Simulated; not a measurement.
# H₂ on a ZrC(100) slab cut from the Fm-3m phase: a line through an energy map, part 2 of 2

One line of a two-coordinate grid on H₂ on a ZrC(100) slab cut from the Fm-3m phase (24 atoms of substrate and one adsorbate in a 2 × 2 cell): height of the H2 axis above the plane of C21 is varied, at distance H25-H26 = 1.181 Å.

DFT PBE, scalar-relativistic, plane waves, PAW.

### Step 5. Point (1.181 Å, 1.41 Å)

The input, input.yaml:

```yaml
crystal:
  lattice:
    - [6.6589726739, 0.0, 0.0]
    - [0.0, 6.6589726739, 0.0]
    - [0.0, 0.0, 22.6141117843]
  atoms:
    - { symbol: Zr, position: [0.0, 0.0, 0.1768807034] }
    - { symbol: Zr, position: [0.0, 0.5, 0.1768807034] }
    - { symbol: Zr, position: [0.5, 0.0, 0.1768807034] }
    - { symbol: Zr, position: [0.5, 0.5, 0.1768807034] }
    - { symbol: C, position: [0.25, 0.25, 0.1768807034] }
    - { symbol: C, position: [0.25, 0.75, 0.1768807034] }
    - { symbol: C, position: [0.75, 0.25, 0.1768807034] }
    - { symbol: C, position: [0.75, 0.75, 0.1768807034] }
    - { symbol: Zr, position: [0.25, 0.25, 0.2778976195] }
    - { symbol: Zr, position: [0.25, 0.75, 0.2778976195] }
    - { symbol: Zr, position: [0.75, 0.25, 0.2778976195] }
    - { symbol: Zr, position: [0.75, 0.75, 0.2778976195] }
    - { symbol: C, position: [0.0, 0.0, 0.27762936] }
    - { symbol: C, position: [0.0, 0.5, 0.27762936] }
    - { symbol: C, position: [0.5, 0.0, 0.27762936] }
    - { symbol: C, position: [0.5, 0.5, 0.27762936] }
    - { symbol: Zr, position: [0.0, 0.0, 0.3778109468] }
    - { symbol: Zr, position: [0.0, 0.5, 0.3778109468] }
    - { symbol: Zr, position: [0.5, 0.0, 0.3778109468] }
    - { symbol: Zr, position: [0.5, 0.5, 0.3778109468] }
    - { symbol: C, position: [0.25, 0.25, 0.380917538] }
    - { symbol: C, position: [0.25, 0.75, 0.380917538] }
    - { symbol: C, position: [0.75, 0.25, 0.380917538] }
    - { symbol: C, position: [0.75, 0.75, 0.380917538] }
    - { symbol: H, position: [0.1613226576, 0.25, 0.4432679859] }
    - { symbol: H, position: [0.3386773424, 0.25, 0.4432679859] }
basis:
  ecutwfc: 420
kpoints:
  mp_grid: { grid: [4, 4, 1] }
hamiltonian:
  xc: pbe
scf:
  occupations: { method: gaussian, width: 0.1 }
output:
  forces: true
  eigenvalues: true
efield:
  axis: 3
  dipole_correction: true
  ramp_width: 0.04
```

Launch:

```
$ dft run input.yaml --threads 4 --pin off --max-ram 12288MiB --backend cpu --events-out ev --progress --plain --runs-dir out
```

Output (excerpt; [...] marks lines left out):

```text
Warning: RAYON_NUM_THREADS=4 ignored (pool sized by the plan → 4); use --threads N
[...]
Pseudopotentials: kind: paw
Pseudopotential: Zr, paw, valence charge 12, recommended cutoff 420 eV (normal), Zr.paw
Pseudopotential: C, paw, valence charge 4, recommended cutoff 420 eV (normal), C.paw
Pseudopotential: H, paw, valence charge 1, recommended cutoff 420 eV (normal), H.paw
Functional definition: PBE
[...]
Crystal: 26 atoms, lattice volume = 1002.753 Å³
Basis set: ecut = 420 eV, 19611 PW (Γ), exchange–correlation on 90×90×320 points (8 copies of the dense FFT grid, shifted against one another)
Bands: 123, of which v1, the nominal top of the filled ones, is band 97 counted from 1 (96 counted from 0)
Symmetry: 4 space group operations
Space group: Pmm2 (ITA 25), of the structure as read, at distance tolerance 1.0e-4 Å
k-points: 9 of 16
[...]
SCF converged after 11 iterations
Free energy (F): -53258.496048 eV
[...]
E sigma→0 (E₀):  -53258.485480 eV
Entropy (-TS):   -0.021136 eV (-0.813 meV/atom)
Fermi energy:    2.489113 eV
Dipole field:    D = 0.008353 V/Å  (p = 0.046290 e·Å, saw-weighted, corrected)
Work function:   Φ+ = 3.2464 eV   Φ− = 3.4353 eV
Levels:          The Fermi level and band energies are counted from a zero that moves with the ramp; work functions are not
[...]
--- Forces (eV/Å), atoms counted from 1 ---
  atom   1  Zr    -0.03470610     0.08211619     0.75807980
  atom   2  Zr    -0.03470610    -0.08211619     0.75807980
  atom   3  Zr     0.03470610     0.08211619     0.75807980
  atom   4  Zr     0.03470610    -0.08211619     0.75807980
  atom   5  C      0.00000000     0.00000000    -0.60748941
  atom   6  C      0.00000000     0.00000000    -0.63473725
  atom   7  C      0.00000000     0.00000000    -0.64638606
  atom   8  C      0.00000000     0.00000000    -0.69950182
[...]
--- Band table (eV; the first three rows and the last of 9) ---
[...]
```

Run time: 70 s. Hardware: 4 threads of Intel Xeon at 2.50GHz (Skylake/Cascade Lake), shared host; peak memory 2.8 GiB.

Read from this run: work function 3.25 eV (top face), 3.44 eV (bottom face); dipole along +c 0.046 e·Å per cell.

### Step 6. Grid point (1.181 Å, 1.73 Å)

Changes to input.yaml since step 5:

```diff
@@ -30,4 +30,4 @@
     - { symbol: C, position: [0.75, 0.75, 0.380917538] }
-    - { symbol: H, position: [0.1613226576, 0.25, 0.4432679859] }
-    - { symbol: H, position: [0.3386773424, 0.25, 0.4432679859] }
+    - { symbol: H, position: [0.1613226576, 0.25, 0.4574184422] }
+    - { symbol: H, position: [0.3386773424, 0.25, 0.4574184422] }
 basis:
```

Launch:

```
$ dft run input.yaml --threads 4 --pin off --max-ram 12288MiB --backend cpu --events-out ev --progress --plain --runs-dir out
```

Output (excerpt; [...] marks lines left out):

```text
[...]
SCF converged after 15 iterations
Free energy (F): -53257.847796 eV
[...]
E sigma→0 (E₀):  -53257.808170 eV
Entropy (-TS):   -0.079252 eV (-3.048 meV/atom)
Fermi energy:    2.022176 eV
Dipole field:    D = -0.020613 V/Å  (p = -0.114227 e·Å, saw-weighted, corrected)
Work function:   Φ+ = 4.1241 eV   Φ− = 3.6580 eV
Levels:          The Fermi level and band energies are counted from a zero that moves with the ramp; work functions are not
[...]
--- Forces (eV/Å), atoms counted from 1 ---
  atom   1  Zr    -0.04082788    -0.01147257     0.58064443
  atom   2  Zr    -0.04082788     0.01147257     0.58064443
  atom   3  Zr     0.04082788    -0.01147257     0.58064443
  atom   4  Zr     0.04082788     0.01147257     0.58064443
  atom   5  C      0.00000000     0.00000000    -0.31358297
  atom   6  C      0.00000000     0.00000000    -0.67006417
  atom   7  C      0.00000000     0.00000000    -0.67390648
  atom   8  C      0.00000000     0.00000000    -0.54623442
[...]
--- Band table (eV; the first three rows and the last of 9) ---
[...]
```

Run time: 73 s. Hardware: 4 threads of Intel Xeon at 2.50GHz (Skylake/Cascade Lake), shared host; peak memory 2.8 GiB.

Read from this run: work function 4.12 eV (top face), 3.66 eV (bottom face); dipole along +c -0.114 e·Å per cell.

### Step 7. The run at (1.181 Å, 2.05 Å)

Changes to input.yaml since step 6:

```diff
@@ -30,4 +30,4 @@
     - { symbol: C, position: [0.75, 0.75, 0.380917538] }
-    - { symbol: H, position: [0.1613226576, 0.25, 0.4574184422] }
-    - { symbol: H, position: [0.3386773424, 0.25, 0.4574184422] }
+    - { symbol: H, position: [0.1613226576, 0.25, 0.4715688985] }
+    - { symbol: H, position: [0.3386773424, 0.25, 0.4715688985] }
 basis:
```

Launch:

```
$ dft run input.yaml --threads 4 --pin off --max-ram 12288MiB --backend cpu --events-out ev --progress --plain --runs-dir out
```

Output (excerpt; [...] marks lines left out):

```text
Warning: RAYON_NUM_THREADS=4 ignored (pool sized by the plan → 4); use --threads N
[...]
[... 5 set-up lines as earlier in the session ...]
[...]
Crystal: 26 atoms, lattice volume = 1002.753 Å³
Basis set: ecut = 420 eV, 19611 PW (Γ), exchange–correlation on 90×90×320 points (8 copies of the dense FFT grid, shifted against one another)
Bands: 123, of which v1, the nominal top of the filled ones, is band 97 counted from 1 (96 counted from 0)
[... 2 set-up lines as earlier in the session ...]
k-points: 9 of 16
[...]
SCF converged after 9 iterations
Free energy (F): -53258.276260 eV
[...]
E sigma→0 (E₀):  -53258.255635 eV
Entropy (-TS):   -0.041250 eV (-1.587 meV/atom)
Fermi energy:    1.930489 eV
Dipole field:    D = -0.029025 V/Å  (p = -0.160841 e·Å, saw-weighted, corrected)
Work function:   Φ+ = 4.3241 eV   Φ− = 3.6677 eV
Levels:          The Fermi level and band energies are counted from a zero that moves with the ramp; work functions are not
[...]
--- Forces (eV/Å), atoms counted from 1 ---
  atom   1  Zr    -0.02016515    -0.02001196     0.50755686
  atom   2  Zr    -0.02016515     0.02001196     0.50755686
  atom   3  Zr     0.02016515    -0.02001196     0.50755686
  atom   4  Zr     0.02016515     0.02001196     0.50755686
  atom   5  C      0.00000000     0.00000000    -0.36888367
  atom   6  C      0.00000000     0.00000000    -0.58192611
  atom   7  C      0.00000000     0.00000000    -0.58379684
  atom   8  C      0.00000000     0.00000000    -0.49817033
[...]
--- Band table (eV; the first three rows and the last of 9) ---
[...]
```

Wall time 47 s (4 threads of Intel Xeon at 2.50GHz (Skylake/Cascade Lake), shared host); peak memory 2.6 GiB.

From the log: work function 4.32 eV (top face), 3.67 eV (bottom face); dipole along +c -0.161 e·Å per cell.

### Step 8. Grid point (1.181 Å, 2.60 Å)

Changes to input.yaml since step 7:

```diff
@@ -30,4 +30,4 @@
     - { symbol: C, position: [0.75, 0.75, 0.380917538] }
-    - { symbol: H, position: [0.1613226576, 0.25, 0.4715688985] }
-    - { symbol: H, position: [0.3386773424, 0.25, 0.4715688985] }
+    - { symbol: H, position: [0.1613226576, 0.25, 0.4958899952] }
+    - { symbol: H, position: [0.3386773424, 0.25, 0.4958899952] }
 basis:
```

Launch:

```
$ dft run input.yaml --threads 4 --pin off --max-ram 12288MiB --backend cpu --events-out ev --progress --plain --runs-dir out
```

Output (excerpt; [...] marks lines left out):

```text
Warning: RAYON_NUM_THREADS=4 ignored (pool sized by the plan → 4); use --threads N
[...]
[... 5 set-up lines as earlier in the session ...]
[...]
Crystal: 26 atoms, lattice volume = 1002.753 Å³
Basis set: ecut = 420 eV, 19611 PW (Γ), exchange–correlation on 90×90×320 points (8 copies of the dense FFT grid, shifted against one another)
Bands: 123, of which v1, the nominal top of the filled ones, is band 97 counted from 1 (96 counted from 0)
[... 2 set-up lines as earlier in the session ...]
k-points: 9 of 16
[...]
SCF converged after 8 iterations
Free energy (F): -53258.869044 eV
[...]
E sigma→0 (E₀):  -53258.845714 eV
Entropy (-TS):   -0.046662 eV (-1.795 meV/atom)
Fermi energy:    2.066311 eV
Dipole field:    D = -0.018458 V/Å  (p = -0.102289 e·Å, saw-weighted, corrected)
Work function:   Φ+ = 4.0169 eV   Φ− = 3.5995 eV
Levels:          The Fermi level and band energies are counted from a zero that moves with the ramp; work functions are not
[...]
--- Forces (eV/Å), atoms counted from 1 ---
  atom   1  Zr    -0.00329808    -0.00436361     0.53086205
  atom   2  Zr    -0.00329808     0.00436361     0.53086205
  atom   3  Zr     0.00329808    -0.00436361     0.53086205
  atom   4  Zr     0.00329808     0.00436361     0.53086205
  atom   5  C      0.00000000     0.00000000    -0.49786074
  atom   6  C      0.00000000     0.00000000    -0.52787082
  atom   7  C      0.00000000     0.00000000    -0.52588879
  atom   8  C      0.00000000     0.00000000    -0.51614934
[...]
--- Band table (eV; the first three rows and the last of 9) ---
[...]
```

Run time: 61 s. Hardware: 4 threads of Intel Xeon at 2.50GHz (Skylake/Cascade Lake), shared host; peak memory 2.8 GiB.

From the log: work function 4.02 eV (top face), 3.60 eV (bottom face); dipole along +c -0.102 e·Å per cell.

### Step 9. Grid point (1.181 Å, 3.00 Å)

Changes to input.yaml since step 8:

```diff
@@ -30,4 +30,4 @@
     - { symbol: C, position: [0.75, 0.75, 0.380917538] }
-    - { symbol: H, position: [0.1613226576, 0.25, 0.4958899952] }
-    - { symbol: H, position: [0.3386773424, 0.25, 0.4958899952] }
+    - { symbol: H, position: [0.1613226576, 0.25, 0.5135780655] }
+    - { symbol: H, position: [0.3386773424, 0.25, 0.5135780655] }
 basis:
```

Launch:

```
$ dft run input.yaml --threads 4 --pin off --max-ram 12288MiB --backend cpu --events-out ev --progress --plain --runs-dir out
```

Output (excerpt; [...] marks lines left out):

```text
[...]
SCF converged after 8 iterations
Free energy (F): -53259.039293 eV
[...]
E sigma→0 (E₀):  -53259.015598 eV
Entropy (-TS):   -0.047390 eV (-1.823 meV/atom)
Fermi energy:    2.116981 eV
Dipole field:    D = -0.013942 V/Å  (p = -0.077263 e·Å, saw-weighted, corrected)
Work function:   Φ+ = 3.8935 eV   Φ− = 3.5782 eV
Levels:          The Fermi level and band energies are counted from a zero that moves with the ramp; work functions are not
[...]
--- Forces (eV/Å), atoms counted from 1 ---
  atom   1  Zr    -0.00066166    -0.00145227     0.53156927
  atom   2  Zr    -0.00066166     0.00145227     0.53156927
  atom   3  Zr     0.00066166    -0.00145227     0.53156927
  atom   4  Zr     0.00066166     0.00145227     0.53156927
  atom   5  C      0.00000000     0.00000000    -0.51004732
  atom   6  C      0.00000000     0.00000000    -0.51123004
  atom   7  C      0.00000000     0.00000000    -0.50922283
  atom   8  C      0.00000000     0.00000000    -0.51316517
[...]
--- Band table (eV; the first three rows and the last of 9) ---
[...]
```

Run time: 67 s. Hardware: 4 threads of Intel Xeon at 2.50GHz (Skylake/Cascade Lake), shared host; peak memory 2.8 GiB.

From the log: work function 3.89 eV (top face), 3.58 eV (bottom face); dipole along +c -0.077 e·Å per cell.

### Step 10. Grid point (1.181 Å, 3.60 Å)

Changes to input.yaml since step 9:

```diff
@@ -30,4 +30,4 @@
     - { symbol: C, position: [0.75, 0.75, 0.380917538] }
-    - { symbol: H, position: [0.1613226576, 0.25, 0.5135780655] }
-    - { symbol: H, position: [0.3386773424, 0.25, 0.5135780655] }
+    - { symbol: H, position: [0.1613226576, 0.25, 0.5401101711] }
+    - { symbol: H, position: [0.3386773424, 0.25, 0.5401101711] }
 basis:
```

Launch:

```
$ dft run input.yaml --threads 4 --pin off --max-ram 12288MiB --backend cpu --events-out ev --progress --plain --runs-dir out
```

Output (excerpt; [...] marks lines left out):

```text
[...]
SCF converged after 8 iterations
Free energy (F): -53259.123427 eV
[...]
E sigma→0 (E₀):  -53259.099755 eV
Entropy (-TS):   -0.047345 eV (-1.821 meV/atom)
Fermi energy:    2.141045 eV
Dipole field:    D = -0.011513 V/Å  (p = -0.063802 e·Å, saw-weighted, corrected)
Work function:   Φ+ = 3.8269 eV   Φ− = 3.5665 eV
Levels:          The Fermi level and band energies are counted from a zero that moves with the ramp; work functions are not
[...]
--- Forces (eV/Å), atoms counted from 1 ---
  atom   1  Zr     0.00007385    -0.00021427     0.53085536
  atom   2  Zr     0.00007385     0.00021427     0.53085536
  atom   3  Zr    -0.00007385    -0.00021427     0.53085536
  atom   4  Zr    -0.00007385     0.00021427     0.53085536
  atom   5  C      0.00000000     0.00000000    -0.50803736
  atom   6  C      0.00000000     0.00000000    -0.50456047
  atom   7  C      0.00000000     0.00000000    -0.50357289
  atom   8  C      0.00000000     0.00000000    -0.50754818
[...]
--- Band table (eV; the first three rows and the last of 9) ---
[...]
```

Wall time 59 s (4 threads of Intel Xeon at 2.50GHz (Skylake/Cascade Lake), shared host); peak memory 2.8 GiB.

Read from this run: work function 3.83 eV (top face), 3.57 eV (bottom face); dipole along +c -0.064 e·Å per cell.

### Step 11. Results

The summary covers parts 1 to 2.

| height of the H2 axis above the plane of C21 (Å) | step | energy (eV) | slope (eV per Å) | dipole moment (e·Å) |
| --- | --- | --- | --- | --- |
| 0.77 | – | 0.76 | −10.2 | 0.15 |
| 1.09 | 3 | 0.00 | 2.5 | 0.12 |
| 1.41 | 5 | 1.22 | 4.0 | 0.05 |
| 1.73 | 6 | 1.87 | −0.2 | −0.11 |
| 2.05 | 7 | 1.44 | −1.6 | −0.16 |
| 2.60 | 8 | 0.85 | −0.6 | −0.10 |
| 3.00 | 9 | 0.67 | −0.3 | −0.08 |
| 3.60 | 10 | 0.59 | −0.1 | −0.06 |

Energies count from the lowest point of the line. Rows without a step come from runs not printed here or follow by symmetry. Slopes come from the forces (and the stress, where the cell changes), not from differences of energies.

```csv
run,outcome
"step 4, run with n_extra_bands 2 (against step 3)",0.0 meV/atom
```

The lowest point of the line is at 1.09 Å. The highest point computed, at 1.73 Å, lies 1.87 eV above the lowest. This is one cut through a surface in two coordinates; the map's lowest point lies off it. The runs have no spin polarisation; an open-shell atom or a torn bond's fragment regains its moment more than about 2.3 Å from its partners, so points where that holds lie too high, by up to some tenths of an eV; an intact closed-shell molecule is not affected.
